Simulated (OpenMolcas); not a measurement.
# Nb³⁺: CASSCF and CASPT2 terms and fine-structure levels, part 3 of 3

Which level of Nb³⁺ lies lowest, and where do the others fall? The reference wave functions come first, then spin-orbit coupling, then second-order correlation under several settings.

OpenMolcas 26.06; ANO-R1, X2C, active space 2 electrons in 5 orbitals (4d), orbitals: per spin and parity.

## 8. CASPT2: IPEA 0.2, sigma2 regulariser 0.2 (closed shells correlated: none)

The input, a.inp:

```
>>> COPY JOB001 $Project.JobIph
&CASPT2
Multistate=10 1 2 3 4 5 6 7 8 9 10
NoMult
Frozen=9 9
IPEA=0.2
Sig2=0.2
MaxIter=60
WThr=0.0 0.3 0.05
PrWF=0.5
NoMix
>>> COPY JOB002 $Project.JobIph
&CASPT2
Multistate=15 1 2 3 4 5 6 7 8 9 10 11 12 13 14 15
NoMult
Frozen=9 9
IPEA=0.2
Sig2=0.2
MaxIter=60
WThr=0.0 0.3 0.05
PrWF=0.5
NoMix
```

The log of the run:

```text
Orbital specifications:
      -----------------------

      Symmetry species                           1   2
                                                ag  au
      Frozen orbitals                            9   9
      Inactive orbitals                          0   0
      Active orbitals                            5   0
      Secondary orbitals                         7  10
      Deleted orbitals                           0   0
      Number of basis functions                 21  19
Type of calculation                        SS-CASPT2
      Fock operator                              state-specific
      IPEA shift                                 0.20
      Real shift                                 0.00
      Imaginary shift                            0.00
      Sigma^2 regularizer                        0.20
      The input orbitals will be transformed to quasi-canonical
Reference energy:       -3815.6705432988
      E2 (Non-variational):      -0.0037844655
      Shift correction:           0.0000000020
      E2 (Variational):          -0.0037844634
      Total energy:           -3815.6743277622
      Residual norm:              0.0000004322
      Reference weight:           0.99828
      Contributions to the CASPT2 correlation energy
      Active & Virtual Only:         -0.0037844655
      One Inactive Excited:           0.0000000000
      Two Inactive Excited:           0.0000000000
Reference energy:       -3815.6705432988
      E2 (Non-variational):      -0.0037184303
      Shift correction:           0.0000000022
      E2 (Variational):          -0.0037184281
      Total energy:           -3815.6742617269
      Residual norm:              0.0000004154
      Reference weight:           0.99834
      Contributions to the CASPT2 correlation energy
      Active & Virtual Only:         -0.0037184303
      One Inactive Excited:           0.0000000000
      Two Inactive Excited:           0.0000000000
::    CASPT2 Root  1     Total energy:  -3815.67432776
::    CASPT2 Root  2     Total energy:  -3815.67426173
::    CASPT2 Root  3     Total energy:  -3815.67412769
::    CASPT2 Root  4     Total energy:  -3815.67415229
::    CASPT2 Root  5     Total energy:  -3815.67415783
::    CASPT2 Root  6     Total energy:  -3815.67422562
::    CASPT2 Root  7     Total energy:  -3815.67430954
::    CASPT2 Root  8     Total energy:  -3815.62799380
::    CASPT2 Root  9     Total energy:  -3815.62799380
::    CASPT2 Root 10     Total energy:  -3815.62799380
Orbital specifications:
      -----------------------

      Symmetry species                           1   2
                                                ag  au
      Frozen orbitals                            9   9
      Inactive orbitals                          0   0
      Active orbitals                            5   0
      Secondary orbitals                         7  10
      Deleted orbitals                           0   0
      Number of basis functions                 21  19
Type of calculation                        SS-CASPT2
      Fock operator                              state-specific
      IPEA shift                                 0.20
      Real shift                                 0.00
      Imaginary shift                            0.00
      Sigma^2 regularizer                        0.20
      The input orbitals will be transformed to quasi-canonical
Reference energy:       -3815.6254903435
      E2 (Non-variational):      -0.0119389359
      Shift correction:          -0.0006638407
      E2 (Variational):          -0.0126027766
      Total energy:           -3815.6380931201
      Residual norm:              0.0000000209
      Reference weight:           0.98800
      Contributions to the CASPT2 correlation energy
      Active & Virtual Only:         -0.0119389359
      One Inactive Excited:           0.0000000000
      Two Inactive Excited:           0.0000000000
Reference energy:       -3815.6254903435
      E2 (Non-variational):      -0.0119392668
      Shift correction:          -0.0006639838
      E2 (Variational):          -0.0126032506
      Total energy:           -3815.6380935941
      Residual norm:              0.0000000207
      Reference weight:           0.98800
      Contributions to the CASPT2 correlation energy
      Active & Virtual Only:         -0.0119392668
      One Inactive Excited:           0.0000000000
      Two Inactive Excited:           0.0000000000
::    CASPT2 Root  1     Total energy:  -3815.63809312
::    CASPT2 Root  2     Total energy:  -3815.63809359
::    CASPT2 Root  3     Total energy:  -3815.63809324
::    CASPT2 Root  4     Total energy:  -3815.63809331
::    CASPT2 Root  5     Total energy:  -3815.63809313
::    CASPT2 Root  6     Total energy:  -3815.60740033
::    CASPT2 Root  7     Total energy:  -3815.60741788
::    CASPT2 Root  8     Total energy:  -3815.60744135
::    CASPT2 Root  9     Total energy:  -3815.60723405
::    CASPT2 Root 10     Total energy:  -3815.60711184
::    CASPT2 Root 11     Total energy:  -3815.60729709
::    CASPT2 Root 12     Total energy:  -3815.60720106
::    CASPT2 Root 13     Total energy:  -3815.60738517
::    CASPT2 Root 14     Total energy:  -3815.60713519
::    CASPT2 Root 15     Total energy:  -3815.53394550
```

This run took 1.1 s in all on 1 thread of Arm Neoverse V1, shared host.

SS-CASPT2: lowest energy less the reference's lowest, -0.0037 hartree; reference weights 0.977 to 0.998.

Spin-free terms, from the roots grouped by L:

```
configuration  term  E (cm-1)  spread (cm-1)
          4d2    3F       0.0             44
          4d2    1D      7930              0
          4d2    3P     10150              0
          4d2    1G     14690             72
          4d2    1S     30790              0
```

Levels with spin-orbit coupling, from the RASSI matrix with the averaged CASPT2 term energies on its diagonal:

| Configuration | Term | J | E (cm-1) | g | Leading % |
| --- | --- | --- | --- | --- | --- |
| 4d2 | 3F | 2 | 0.0 | 0.670 | 99 |
| 4d2 | 3F | 3 | 1099 | 1.084 | 100 |
| 4d2 | 3F | 4 | 2390 | 1.250 | 100 |
| 4d2 | 1D | 2 | 9150 | 1.048 | 88 |
| 4d2 | 3P | 0 | 10800 |  | 99 |
| 4d2 | 3P | 1 | 11240 | 1.501 | 100 |
| 4d2 | 3P | 2 | 12230 | 1.449 | 90 |
| 4d2 | 1G | 4 | 16150 | 1.001 | 100 |
| 4d2 | 1S | 0 | 32330 |  | 99 |

## 9. Levels by method

A. CASSCF
B. SS-CASPT2, IPEA 0.75, imaginary shift 0.4 (closed shells correlated: none)
C. SS-CASPT2, IPEA 0.1 (closed shells correlated: 3d 4s 4p)
D. SS-CASPT2, IPEA 0.2, sigma2 regulariser 0.2 (closed shells correlated: none)

Energies in cm-1 above each method's lowest level.

```
  level      A      B      C      D
4d2 3F2    0.0    0.0    0.0    0.0
4d2 3F3   1080   1094   1112   1099
4d2 3F4   2368   2380   2400   2390
4d2 1D2  10981   9570   8190   9150
4d2 3P0  12079  11070   9970  10800
4d2 3P1  12503  11510  10420  11240
4d2 3P2  13569  12510  11380  12230
4d2 1G4  16597  16150  14860  16150
4d2 1S0  39219  33110  32300  32330
```

## 10. What came out

The summary covers parts 1 to 3.

| quantity | value |
| --- | --- |
| method | SS-CASPT2, IPEA 0.75, imaginary shift 0.4 (closed shells correlated: none) |
| lowest level | 4d2 3F2, 99 % of that term, g = 0.670 |
| ground level listed by NIST | 3F2 |
| first excited level | 4d2 3F3 at 1094 cm-1 |
| lowest level of another term | 4d2 1D2 at 9570 cm-1 |
| spin-orbit lowering of the lowest level | 1423 cm-1 |
| strongest of the lines computed, by gA (one parity, so forbidden lines), at CASSCF energies | 4d2 1S0 → 4d2 1D2, 354.1 nm, A = 2.39e+01 s⁻¹ |


```
                                               method  time of its own steps  time with the reference  mean absolute difference from method B (cm-1)
                                            A. CASSCF                   10 s                     10 s                                           1200
  B. SS-CASPT2, IPEA 0.75, imaginary shift 0.4, +none                  1.3 s                     12 s                                              0
                    C. SS-CASPT2, IPEA 0.1, +3d 4s 4p                  2.7 s                     13 s                                            760
D. SS-CASPT2, IPEA 0.2, sigma2 regulariser 0.2, +none                  1.1 s                     11 s                                            230
```

Times are of one thread on a shared host.

In words: The multiplet 3F is regular; its intervals divided by the larger J differ by 12 % of their mean, where Landé's rule for pure LS coupling makes them equal. Second-order correlation (method B) scales the levels of the lowest configuration above 5000 cm⁻¹ by 0.84 to 0.97. Only the configurations of the active space and the roots asked for are present. CASPT2 does not keep the components of a term degenerate, and the means are used. The basis is small and contracted for the neutral atom, so it is rough for this charge. Levels of other configurations are missing from the list.
